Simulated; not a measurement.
# HfB2W3: a trial structure relaxed, part 2 of 3

The task: take a trial cell of HfB2W3 to zero force and stress.

DFT PBE, scalar-relativistic, plane waves, PAW. The steps go on from the part before.

## (3) A loose first relaxation

input.yaml reads:

```yaml
crystal:
  lattice:
    - [4.1488314, 0.0, 0.0]
    - [-2.0744157, 3.59299339, 0.0]
    - [0.0, 0.0, 6.53991996]
  atoms:
    - { symbol: Hf, position: [0.0, 0.0, 0.0] }
    - { symbol: B, position: [0.66666667, 0.33333333, 0.24834116] }
    - { symbol: B, position: [0.33333333, 0.66666667, 0.75165884] }
    - { symbol: W, position: [0.0, 0.0, 0.5] }
    - { symbol: W, position: [0.66666667, 0.33333333, 0.64931577] }
    - { symbol: W, position: [0.33333333, 0.66666667, 0.35068423] }
basis:
  ecutwfc: 420
kpoints:
  mp_grid: { grid: [6, 6, 4] }
hamiltonian:
  xc: pbe
scf:
  occupations: { method: gaussian, width: 0.1 }
  lower_state_search: "off"
output:
  forces: true
  stress: true
  eigenvalues: true
relax:
  adjacent_minimum: "off"
  f_tol: 0.04
  max_steps: 70
  cell: { stress_tol: 0.4 }
```

Run with:

```bash
$ dft run input.yaml --threads 1 --pin off --max-ram 2560MiB --backend cpu --events-out ev --progress --plain --runs-dir out
```

The program printed:

```text
Warning: RAYON_NUM_THREADS=1 ignored (pool sized by the plan → 1); use --threads N
Engine: dft, x86_64-unknown-linux-gnu
Pseudopotentials: kind: paw
Pseudopotential: Hf, paw, valence charge 26, recommended cutoff 420 eV (normal), Hf.paw
Pseudopotential: B, paw, valence charge 3, recommended cutoff 420 eV (normal), B.paw
Pseudopotential: W, paw, valence charge 14, recommended cutoff 420 eV (normal), W.paw
Functional definition: PBE
  parameter kappa = 0.804
  parameter beta = 0.06672455060314922
  exchange = pbe_x(kappa = kappa, mu = beta*pi^2/3)
  correlation = pbe_c(beta = beta)
Crystal: 6 atoms, lattice volume = 97.489 Å³
Basis set: ecut = 420 eV, 1899 PW (Γ), exchange–correlation on 60×60×90 points (8 copies of the dense FFT grid, shifted against one another)
Bands: 45, of which v1, the nominal top of the filled ones, is band 37 counted from 1 (36 counted from 0)
Symmetry: 12 space group operations
Space group: P-3m1 (ITA 164), of the structure as read, at distance tolerance 4.6e-5 Å
k-points: 24 of 144
Non-local potential: Hf, projectors of the file, l = 0: 3, l = 1: 2, l = 2: 2, l = 3: 3
Non-local potential: B, projectors of the file, l = 0: 2, l = 1: 2, l = 2: 1
Non-local potential: W, projectors of the file, l = 0: 3, l = 1: 2, l = 2: 2, l = 3: 1
PAW form: soft (Blöchl's): semilocal exchange-correlation on the pseudo side does not see the compensation charge
PAW one-centre angular grid: Hf, 590 points (default); XC on 64 Gauss nodes
PAW one-centre angular grid: B, 110 points (default); XC on 64 Gauss nodes
PAW one-centre angular grid: W, 590 points (default); XC on 64 Gauss nodes
Initial density: superposition of atomic densities (neutral atoms: chi_scale 0, normalization atom), corrected by the library's trained network
Initial wavefunctions: pseudopotential atomic-orbital guess
Functional: x = pbe(κ = 0.804, μ = 0.2195149727645171), c = pbe(β = 0.06672455060314922)
SCF iter   1: F=—  HF=-47184.533835 eV  |F-HF|=—  |Δ(HF+E_count)|=         —  Δρ=6.20e-3  dr2=1.78e-1  ethr=1.77e-3  ⟨swp⟩=4.5  Hψ=4147  notcnv=0
preconditioner: auto → Kerker (q_TF=auto, 2.606 Å⁻¹)  [metal: Δε(μ)=0.021 eV  Ē_g=8.503 eV  σ=0.100 eV  W_gap=0.12  n_scr=34 (ndim 8)  ℏωp=24.4 eV  f_vac=0.000  D(μ)=4.46/eV (n_scr^D=34)]
SCF iter   2: F=—  HF=-47184.521604 eV  |F-HF|=—  |Δ(HF+E_count)|=   1.22e-2  Δρ=3.61e-3  dr2=6.40e-2  ethr=2.40e-4  ⟨swp⟩=1.0  Hψ=1272  notcnv=0  defer=1
SCF iter   3: F=—  HF=-47184.514145 eV  |F-HF|=—  |Δ(HF+E_count)|=   7.46e-3  Δρ=7.45e-4  dr2=2.01e-3  ethr=8.65e-5  ⟨swp⟩=2.0  Hψ=1217  notcnv=0  defer=1
SCF iter   4: F=—  HF=-47184.513660 eV  |F-HF|=—  |Δ(HF+E_count)|=   4.85e-4  Δρ=5.14e-4  dr2=4.61e-4  ethr=2.71e-6  ⟨swp⟩=2.0  Hψ=1841  notcnv=0  defer=1
SCF iter   5: F=—  HF=-47184.513413 eV  |F-HF|=—  |Δ(HF+E_count)|=   2.47e-4  Δρ=1.89e-4  dr2=4.05e-5  ethr=6.23e-7  ⟨swp⟩=2.0  Hψ=1606  notcnv=0  defer=1
SCF iter   6: F=—  HF=-47184.513458 eV  |F-HF|=—  |Δ(HF+E_count)|=   4.46e-5  Δρ=4.59e-5  dr2=4.40e-6  ethr=5.47e-8  ⟨swp⟩=2.0  Hψ=1885  notcnv=0  defer=1
SCF iter   7: F=—  HF=-47184.513457 eV  |F-HF|=—  |Δ(HF+E_count)|=   4.12e-7  Δρ=1.30e-5  dr2=1.45e-7  ethr=5.95e-9  ⟨swp⟩=2.0  Hψ=1844  notcnv=0  defer=1
SCF iter   8: F=-47184.513457 eV  HF=-47184.513457 eV  |F-HF|=1.03e-8  |Δ(HF+E_count)|=   2.09e-8  Δρ=2.95e-6  dr2=6.84e-9  ethr=1.35e-10  ⟨swp⟩=9.2  Hψ=4151  notcnv=0
SCF 1 converged in 8 iterations: F = -47184.513457 eV  dr2 = 6.84e-9
relax step   1: F+E_penalty+E_count = -47184.51345729 eV  Δ(F+E_penalty+E_count) = +0.000e0 eV  max|allowed force component| = 8.851e-1 eV/Å  Δτ_max = 0.0000 Å  P = -17.123 GPa  Ω = 97.489 Å³  (8 SCF iters, dr2 threshold 1.00e-7 eV, accepted)
Crystal: 6 atoms, lattice volume = 88.278 Å³
Basis set: ecut = 420 eV, 1725 PW (Γ), exchange–correlation on 60×60×90 points (8 copies of the dense FFT grid, shifted against one another)
Initial density: handed on by an earlier stage of this run
Initial wavefunctions: those handed on with the density
iter 1 solved again at ethr=7.54e-4 eV; its pass at ethr=3.10e-3 eV (dr2=5.58e-1 eV) is discarded
SCF iter   1: F=—  HF=-47185.449709 eV  |F-HF|=—  |Δ(HF+E_count)|=         —  Δρ=1.40e-2  dr2=5.67e-1  ethr=7.54e-4  ⟨swp⟩=1.0  Hψ=5251  notcnv=0
preconditioner: auto → Kerker (q_TF=auto, 2.649 Å⁻¹)  [metal: Δε(μ)=0.032 eV  Ē_g=8.784 eV  σ=0.100 eV  W_gap=0.18  n_scr=22 (ndim 8)  ℏωp=25.6 eV  f_vac=0.000  D(μ)=4.57/eV (n_scr^D=36)]
SCF iter   2: F=—  HF=-47185.390076 eV  |F-HF|=—  |Δ(HF+E_count)|=   5.96e-2  Δρ=7.87e-3  dr2=1.83e-1  ethr=7.54e-4  ⟨swp⟩=1.6  Hψ=1107  notcnv=0
SCF iter   3: F=—  HF=-47185.363783 eV  |F-HF|=—  |Δ(HF+E_count)|=   2.63e-2  Δρ=1.62e-3  dr2=4.84e-3  ethr=2.47e-4  ⟨swp⟩=2.0  Hψ=1745  notcnv=0
SCF iter   4: F=—  HF=-47185.359547 eV  |F-HF|=—  |Δ(HF+E_count)|=   4.24e-3  Δρ=8.44e-4  dr2=7.58e-4  ethr=6.53e-6  ⟨swp⟩=2.0  Hψ=1892  notcnv=0
SCF iter   5: F=—  HF=-47185.359648 eV  |F-HF|=—  |Δ(HF+E_count)|=   1.01e-4  Δρ=2.67e-4  dr2=5.90e-5  ethr=1.02e-6  ⟨swp⟩=2.0  Hψ=1907  notcnv=0
SCF iter   6: F=—  HF=-47185.359647 eV  |F-HF|=—  |Δ(HF+E_count)|=   6.84e-7  Δρ=4.11e-5  dr2=3.73e-6  ethr=7.97e-8  ⟨swp⟩=2.0  Hψ=1922  notcnv=0
SCF iter   7: F=—  HF=-47185.359648 eV  |F-HF|=—  |Δ(HF+E_count)|=   4.54e-7  Δρ=1.53e-5  dr2=3.49e-7  ethr=8.11e-10  ⟨swp⟩=7.1  Hψ=4975  notcnv=0
SCF iter   8: F=-47185.359648 eV  HF=-47185.359648 eV  |F-HF|=1.46e-9  |Δ(HF+E_count)|=   6.69e-8  Δρ=2.86e-6  dr2=7.85e-9  ethr=4.71e-10  ⟨swp⟩=4.0  Hψ=3455  notcnv=0
SCF 2 converged in 8 iterations: F = -47185.359648 eV  dr2 = 7.85e-9
relax step   2: F+E_penalty+E_count = -47185.35964776 eV  Δ(F+E_penalty+E_count) = -8.462e-1 eV  max|allowed force component| = 7.299e-1 eV/Å  Δτ_max = 0.0772 Å  P = -2.308 GPa  Ω = 88.278 Å³  energy of the carried Pulay correction = +5.070e-3 eV  (8 SCF iters, dr2 threshold 6.00e-7 eV, accepted)
Crystal: 6 atoms, lattice volume = 84.787 Å³
Basis set: ecut = 420 eV, 1651 PW (Γ), exchange–correlation on 60×60×90 points (8 copies of the dense FFT grid, shifted against one another)
iter 1 solved again at ethr=2.88e-4 eV; its pass at ethr=3.10e-3 eV (dr2=2.13e-1 eV) is discarded
SCF iter   1: F=—  HF=-47185.607379 eV  |F-HF|=—  |Δ(HF+E_count)|=         —  Δρ=1.24e-2  dr2=2.13e-1  ethr=2.88e-4  ⟨swp⟩=1.5  Hψ=6414  notcnv=0
preconditioner: auto → Kerker (q_TF=auto, 2.667 Å⁻¹)  [metal: Δε(μ)=0.010 eV  Ē_g=8.643 eV  σ=0.100 eV  W_gap=0.06  n_scr=22 (ndim 8)  ℏωp=26.1 eV  f_vac=0.000  D(μ)=5.58/eV (n_scr^D=54)]
SCF iter   2: F=—  HF=-47185.572919 eV  |F-HF|=—  |Δ(HF+E_count)|=   3.45e-2  Δρ=7.34e-3  dr2=7.58e-2  ethr=2.88e-4  ⟨swp⟩=1.9  Hψ=1552  notcnv=0
SCF iter   3: F=—  HF=-47185.554972 eV  |F-HF|=—  |Δ(HF+E_count)|=   1.79e-2  Δρ=1.48e-3  dr2=2.29e-3  ethr=1.02e-4  ⟨swp⟩=2.1  Hψ=1835  notcnv=0
SCF iter   4: F=—  HF=-47185.551367 eV  |F-HF|=—  |Δ(HF+E_count)|=   3.60e-3  Δρ=8.87e-4  dr2=8.11e-4  ethr=3.09e-6  ⟨swp⟩=3.0  Hψ=2137  notcnv=0
SCF iter   5: F=—  HF=-47185.551329 eV  |F-HF|=—  |Δ(HF+E_count)|=   3.77e-5  Δρ=2.55e-4  dr2=6.96e-5  ethr=1.10e-6  ⟨swp⟩=2.4  Hψ=1935  notcnv=0
SCF iter   6: F=—  HF=-47185.551301 eV  |F-HF|=—  |Δ(HF+E_count)|=   2.80e-5  Δρ=6.00e-5  dr2=6.26e-6  ethr=9.41e-8  ⟨swp⟩=2.7  Hψ=1982  notcnv=0
SCF iter   7: F=—  HF=-47185.551302 eV  |F-HF|=—  |Δ(HF+E_count)|=   4.02e-7  Δρ=1.96e-5  dr2=6.80e-7  ethr=8.46e-9  ⟨swp⟩=2.2  Hψ=1928  notcnv=0
SCF iter   8: F=-47185.551301 eV  HF=-47185.551301 eV  |F-HF|=3.43e-8  |Δ(HF+E_count)|=   6.76e-7  Δρ=5.28e-6  dr2=3.09e-8  ethr=8.11e-10  ⟨swp⟩=8.9  Hψ=5870  notcnv=0
SCF 3 converged in 8 iterations: F = -47185.551301 eV  dr2 = 3.09e-8
relax step   3: F+E_penalty+E_count = -47185.55130105 eV  Δ(F+E_penalty+E_count) = -1.917e-1 eV  max|allowed force component| = 2.028e-1 eV/Å  Δτ_max = 0.0866 Å  P = +1.825 GPa  Ω = 84.787 Å³  energy of the carried Pulay correction = +7.125e-3 eV  (8 SCF iters, dr2 threshold 6.00e-7 eV, accepted)
Crystal: 6 atoms, lattice volume = 85.407 Å³
iter 1 solved again at ethr=4.68e-5 eV; its pass at ethr=3.10e-3 eV (dr2=3.47e-2 eV) is discarded
SCF iter   1: F=—  HF=-47185.578829 eV  |F-HF|=—  |Δ(HF+E_count)|=         —  Δρ=3.38e-3  dr2=3.50e-2  ethr=4.68e-5  ⟨swp⟩=2.0  Hψ=5602  notcnv=0
preconditioner: auto → Kerker (q_TF=auto, 2.664 Å⁻¹)  [metal: Δε(μ)=0.002 eV  Ē_g=8.524 eV  σ=0.100 eV  W_gap=0.01  n_scr=22 (ndim 8)  ℏωp=26.0 eV  f_vac=0.000  D(μ)=5.47/eV (n_scr^D=54)]
SCF iter   2: F=—  HF=-47185.575161 eV  |F-HF|=—  |Δ(HF+E_count)|=   3.67e-3  Δρ=2.09e-3  dr2=1.47e-2  ethr=4.68e-5  ⟨swp⟩=1.1  Hψ=1082  notcnv=0
SCF iter   3: F=—  HF=-47185.572572 eV  |F-HF|=—  |Δ(HF+E_count)|=   2.59e-3  Δρ=3.99e-4  dr2=1.90e-4  ethr=1.99e-5  ⟨swp⟩=2.0  Hψ=1775  notcnv=0
SCF iter   4: F=—  HF=-47185.572313 eV  |F-HF|=—  |Δ(HF+E_count)|=   2.59e-4  Δρ=2.91e-4  dr2=9.35e-5  ethr=2.57e-7  ⟨swp⟩=3.0  Hψ=2279  notcnv=0
SCF iter   5: F=—  HF=-47185.572304 eV  |F-HF|=—  |Δ(HF+E_count)|=   9.12e-6  Δρ=7.87e-5  dr2=7.36e-6  ethr=1.26e-7  ⟨swp⟩=2.0  Hψ=1908  notcnv=0
SCF iter   6: F=—  HF=-47185.572303 eV  |F-HF|=—  |Δ(HF+E_count)|=   9.49e-7  Δρ=3.11e-5  dr2=8.72e-7  ethr=9.95e-9  ⟨swp⟩=2.6  Hψ=1965  notcnv=0
SCF iter   7: F=-47185.572303 eV  HF=-47185.572303 eV  |F-HF|=7.56e-8  |Δ(HF+E_count)|=   2.81e-8  Δρ=7.43e-6  dr2=6.24e-8  ethr=8.11e-10  ⟨swp⟩=8.5  Hψ=5738  notcnv=0
SCF 4 converged in 7 iterations: F = -47185.572303 eV  dr2 = 6.24e-8
relax step   4: F+E_penalty+E_count = -47185.57230268 eV  Δ(F+E_penalty+E_count) = -2.100e-2 eV  max|allowed force component| = 6.458e-2 eV/Å  Δτ_max = 0.0366 Å  P = +0.459 GPa  Ω = 85.407 Å³  energy of the carried Pulay correction = +6.755e-3 eV  (7 SCF iters, dr2 threshold 6.00e-7 eV, accepted)
Crystal: 6 atoms, lattice volume = 85.633 Å³
iter 1 solved again at ethr=7.71e-6 eV; its pass at ethr=3.10e-3 eV (dr2=5.71e-3 eV) is discarded
SCF iter   1: F=—  HF=-47185.574967 eV  |F-HF|=—  |Δ(HF+E_count)|=         —  Δρ=1.41e-3  dr2=5.84e-3  ethr=7.71e-6  ⟨swp⟩=2.5  Hψ=4946  notcnv=0
preconditioner: auto → Kerker (q_TF=auto, 2.663 Å⁻¹)  [metal: Δε(μ)=0.015 eV  Ē_g=8.528 eV  σ=0.100 eV  W_gap=0.08  n_scr=22 (ndim 8)  ℏωp=26.0 eV  f_vac=0.000  D(μ)=5.53/eV (n_scr^D=54)]
SCF iter   2: F=—  HF=-47185.574352 eV  |F-HF|=—  |Δ(HF+E_count)|=   6.15e-4  Δρ=8.68e-4  dr2=2.38e-3  ethr=7.71e-6  ⟨swp⟩=1.0  Hψ=1081  notcnv=0
SCF iter   3: F=—  HF=-47185.573930 eV  |F-HF|=—  |Δ(HF+E_count)|=   4.22e-4  Δρ=1.90e-4  dr2=5.68e-5  ethr=3.21e-6  ⟨swp⟩=2.0  Hψ=1657  notcnv=0
SCF iter   4: F=—  HF=-47185.573875 eV  |F-HF|=—  |Δ(HF+E_count)|=   5.54e-5  Δρ=1.22e-4  dr2=1.97e-5  ethr=7.67e-8  ⟨swp⟩=3.0  Hψ=2355  notcnv=0
SCF iter   5: F=—  HF=-47185.573872 eV  |F-HF|=—  |Δ(HF+E_count)|=   3.25e-6  Δρ=4.30e-5  dr2=1.68e-6  ethr=2.66e-8  ⟨swp⟩=2.0  Hψ=1910  notcnv=0
SCF iter   6: F=-47185.573870 eV  HF=-47185.573871 eV  |F-HF|=7.84e-8  |Δ(HF+E_count)|=   1.00e-6  Δρ=9.93e-6  dr2=1.18e-7  ethr=8.11e-10  ⟨swp⟩=8.4  Hψ=6359  notcnv=0
SCF 5 converged in 6 iterations: F = -47185.573870 eV  dr2 = 1.18e-7
relax step   5: F+E_penalty+E_count = -47185.57387049 eV  Δ(F+E_penalty+E_count) = -1.568e-3 eV  max|allowed force component| = 1.190e-2 eV/Å  Δτ_max = 0.0165 Å  P = +0.066 GPa  Ω = 85.633 Å³  energy of the carried Pulay correction = +6.620e-3 eV  (6 SCF iters, dr2 threshold 6.00e-7 eV, accepted)
Basis set: ecut = 420 eV, 1651 PW (Γ), exchange–correlation on 60×60×80 points (8 copies of the dense FFT grid, shifted against one another)
Initial wavefunctions: pseudopotential atomic-orbital guess (no wavefunctions were taken with the density)
iter 1 solved again at ethr=3.75e-8 eV; its pass at ethr=3.10e-3 eV (dr2=2.78e-5 eV) is discarded
SCF iter   1: F=—  HF=-47185.569361 eV  |F-HF|=—  |Δ(HF+E_count)|=         —  Δρ=2.70e-4  dr2=8.18e-6  ethr=3.75e-8  ⟨swp⟩=3.2  Hψ=7202  notcnv=0
preconditioner: auto → Kerker (q_TF=auto, 2.663 Å⁻¹)  [metal: Δε(μ)=0.015 eV  Ē_g=8.535 eV  σ=0.100 eV  W_gap=0.08  n_scr=22 (ndim 8)  ℏωp=26.0 eV  f_vac=0.000  D(μ)=5.57/eV (n_scr^D=54)]
SCF iter   2: F=—  HF=-47185.569342 eV  |F-HF|=—  |Δ(HF+E_count)|=   1.90e-5  Δρ=1.52e-4  dr2=3.94e-6  ethr=1.11e-8  ⟨swp⟩=2.0  Hψ=1882  notcnv=0
SCF iter   3: F=—  HF=-47185.569349 eV  |F-HF|=—  |Δ(HF+E_count)|=   7.08e-6  Δρ=7.80e-5  dr2=8.43e-7  ethr=5.33e-9  ⟨swp⟩=2.0  Hψ=1616  notcnv=0
SCF iter   4: F=—  HF=-47185.569350 eV  |F-HF|=—  |Δ(HF+E_count)|=   9.09e-7  Δρ=5.03e-6  dr2=1.47e-8  ethr=1.14e-9  ⟨swp⟩=2.0  Hψ=1965  notcnv=0
SCF iter   5: F=—  HF=-47185.569350 eV  |F-HF|=—  |Δ(HF+E_count)|=   6.40e-9  Δρ=1.43e-6  dr2=1.25e-9  ethr=1.98e-11  ⟨swp⟩=2.0  Hψ=1898  notcnv=0
SCF iter   6: F=-47185.569350 eV  HF=-47185.569350 eV  |F-HF|=1.38e-10  |Δ(HF+E_count)|=  3.93e-10  Δρ=3.42e-7  dr2=1.40e-10  ethr=1.69e-12  ⟨swp⟩=4.6  Hψ=3399  notcnv=0
SCF 6 converged in 6 iterations: F = -47185.569350 eV  dr2 = 1.40e-10
relax step   6: F+E_penalty+E_count = -47185.56934995 eV  Δ(F+E_penalty+E_count) = +4.521e-3 eV  max|allowed force component| = 1.159e-2 eV/Å  Δτ_max = 0.0000 Å  P = +0.032 GPa  Ω = 85.633 Å³  stress off target by 7.43e-2 GPa  SCF on the basis re-selected at this cell (its energy is not comparable with the rows above)  (6 SCF iters)
basis re-selected at this cell: Δ(F+E_penalty+E_count) = +4.521e-3 eV, ΔP = -0.034 GPa vs the last step (what re-selecting the basis moved, of the pressure what is left beyond the Pulay correction that the steps carried, after the strain that the cell walked since its last selection, with what the two solves' SCF thresholds leave and, on support functions, any second-order correction that the steps lacked; it is no measure of the basis error at this ecutwfc). The dense FFT grid was sized anew with the basis: this SCF ran on 30×30×40 points, the steps before it on 30×30×45, so part of this shift can come from that change (see relax.cell in the input reference). This SCF's stress stands 7.43e-2 GPa from its target on what of the cell is left free (relax.cell.stress_tol is 4.00e-1 GPa) and its largest allowed force component is 1.16e-2 eV/Å (relax.f_tol is 4.00e-2 eV/Å): within both
SCF converged after 6 iterations
Free energy (F): -47185.569350 eV
Harris-Foulkes:  -47185.569350 eV  (|F-HF|=1.38e-10)
Internal energy: -47185.541495 eV  (E = F + TS)
E sigma→0 (E₀):  -47185.555423 eV
Entropy (-TS):   -0.027855 eV (-4.642 meV/atom)
Fermi energy:    19.474747 eV
--- Per-component energies (eV) ---
  E_band       = -279.246029
  E_kinetic    = 1867.701763
  E_local      = -7888.246315  (includes V_loc(G=0)·N_el)
  E_nonlocal   = -1217.484354
  E_hartree    = 3485.572638
  E_xc         = -1163.225122
  E_vxc        = -1056.657675  (∫ρ·V_xc dr)
  E_paw        = -32772.051160  (= ΣΔE_a)
  E_vpaw       = 1044.296213  (= ΣTr[D̂ρ^β])
  E_aug_tail   = -0.000170  (compensation charges beyond the density's cutoff)
  E_ewald      = -9497.808775
  E_smearing   = -0.027855  (= −TS)
  E_closure    = 0.000000  (closes the sum)
  Σ components = -47185.569350   (vs F -47185.569350, Δ=0.00e0)
--- Forces (eV/Å), atoms counted from 1 ---
  atom   1  Hf    -0.00000000     0.00000000     0.00000000
  atom   2  B     -0.00000000     0.00000000    -0.01159132
  atom   3  B     -0.00000000    -0.00000000     0.01159132
  atom   4  W     -0.00000000     0.00000000     0.00000000
  atom   5  W      0.00000000     0.00000000     0.00966056
  atom   6  W      0.00000000    -0.00000000    -0.00966056
  max |Σ_I F_I| component: 3.24e-17 eV/Å
--- Stress (GPa, compression-positive) ---
        0.011527      -0.000000      -0.000000
       -0.000000       0.011527       0.000000
        0.000000       0.000000       0.074320
  P = ⅓ Tr σ = 0.0325 GPa (0.325 kbar)
--- Band table (eV; the first three rows and the last of 24) ---
  k-point 0: bands = ["-54.7505", "-54.3927", "-54.3579", "-42.5145", "-19.4925", "-19.4925", "-19.0579", "-18.8535", "-18.7881", "-18.7881", "-18.6810", "-18.2793", "-18.2793", "-11.1663", "-11.1663", "-11.1623", "7.4635", "7.4843", "7.5026", "7.5026", "7.5131", "7.5161", "7.5161", "8.5226", "11.5441", "13.6314", "13.6314", "14.3483", "15.6994", "15.6994", "15.7841", "15.7841", "16.0206", "18.0665", "18.2075", "18.2075", "20.2721", "20.2721", "20.8202", "21.9560", "21.9560", "22.3237", "22.7611", "22.9096", "22.9096"]
  k-point 1: bands = ["-54.7505", "-54.3927", "-54.3579", "-42.5145", "-19.4924", "-19.4924", "-19.0550", "-18.8532", "-18.7883", "-18.7883", "-18.6802", "-18.2793", "-18.2793", "-11.1754", "-11.1666", "-11.1666", "7.4634", "7.4843", "7.5024", "7.5024", "7.5111", "7.5154", "7.5154", "8.7862", "11.1236", "13.7461", "13.7461", "14.3690", "15.3543", "15.3543", "15.9894", "15.9894", "16.0998", "18.2616", "18.2616", "18.5429", "20.1702", "20.1702", "20.5429", "21.7970", "22.1860", "22.1860", "22.6330", "22.6330", "23.3353"]
  k-point 2: bands = ["-54.7504", "-54.3928", "-54.3579", "-42.5146", "-19.4922", "-19.4922", "-19.0520", "-18.8528", "-18.7884", "-18.7884", "-18.6793", "-18.2793", "-18.2793", "-11.1885", "-11.1668", "-11.1668", "7.4632", "7.4843", "7.5022", "7.5022", "7.5091", "7.5148", "7.5148", "9.1768", "10.5802", "13.8839", "13.8839", "14.4029", "15.1332", "15.1332", "16.0548", "16.0548", "16.2083", "18.2198", "18.2198", "19.6429", "19.9643", "20.4947", "20.4947", "20.5467", "21.5488", "21.5488", "22.7017", "22.7017", "24.2685"]
  k-point 23: bands = ["-54.6995", "-54.4014", "-54.4014", "-42.5137", "-19.6056", "-19.6056", "-19.3399", "-18.8119", "-18.6970", "-18.6970", "-18.3506", "-18.3068", "-18.3068", "-11.1937", "-11.1937", "-11.1796", "7.4717", "7.4758", "7.5023", "7.5023", "7.5128", "7.5137", "7.5137", "11.4621", "11.4621", "13.9964", "13.9964", "14.5192", "15.1798", "15.7033", "15.7033", "15.9177", "17.2266", "17.2266", "18.0179", "18.4290", "18.4693", "18.4693", "20.7895", "20.7895", "21.3993", "21.4572", "22.5272", "22.5272", "23.2675"]
--- Relaxed structure (5 steps of the walk, 5 accepted, 1 SCFs on fresh bases) ---
  F+E_penalty+E_count = -47185.56934995 eV   max|allowed force component| = 1.159e-2 eV/Å   (the final SCF, on the basis selected at the relaxed cell)
  cell:  # Å, volume = 85.6333 Å³
    - [4.10517008644031, 3.0092861182250328e-33, -4.340316516670721e-34]
    - [-2.052585043220155, 3.555181581713269, -1.6221576058964667e-32]
    - [1.8244702264093395e-34, -2.882662957726757e-32, 5.867456102306796]
  atoms:
    - { symbol: Hf, position: [1.1957364303102463e-33, -2.6419644931834042e-34, 1.3177747429038154e-82] }
    - { symbol: B, position: [0.6666666666666666, 0.3333333333333333, 0.26363242880560106] }
    - { symbol: B, position: [0.3333333333333333, 0.6666666666666666, 0.736367571194399] }
    - { symbol: W, position: [-2.6147101821330138e-33, -5.927902015349874e-35, 0.5] }
    - { symbol: W, position: [0.6666666666666666, 0.3333333333333333, 0.672983871749662] }
    - { symbol: W, position: [0.3333333333333333, 0.6666666666666666, 0.327016128250338] }
```

It took 54 s on 1 thread of Intel Xeon at 2.70GHz, shared host; peak memory 0.46 GiB.

The steps of the relaxation:

| step | E - E(step 1) (eV/cell) | largest force component (eV/Å) | pressure (GPa) | volume (Å³) |
| --- | --- | --- | --- | --- |
| 1 | 0.0000 | 0.8851 | -17.12 | 97.49 |
| 2 | -0.8462 | 0.7299 | -2.31 | 88.28 |
| 3 | -1.0378 | 0.2028 | 1.83 | 84.79 |
| 4 | -1.0588 | 0.0646 | 0.46 | 85.41 |
| 5 | -1.0604 | 0.0119 | 0.07 | 85.63 |
| 6 | -1.0559 | 0.0116 | 0.03 | 85.63 |

Step 1 is the start. Step 6 repeats the geometry before it on a plane-wave basis chosen anew for that cell, so its energy need not be comparable with the rows above.

|  | before | after | change |
| --- | --- | --- | --- |
| a (Å) | 4.149 | 4.105 | -1.1 % |
| b (Å) | 4.149 | 4.105 | -1.1 % |
| c (Å) | 6.540 | 5.867 | -10.3 % |
| volume (Å³/atom) | 16.25 | 14.27 | -12.2 % |
| shortest distance (Å) | 2.487 | 2.399 | -3.5 % |
| space group (0.01 Å) | P-3m1 | P-3m1 | same |

Forces and stress were held to the start's 12 operations: a distortion of lower symmetry was not tested.

(Continued in part 3 of 3.)
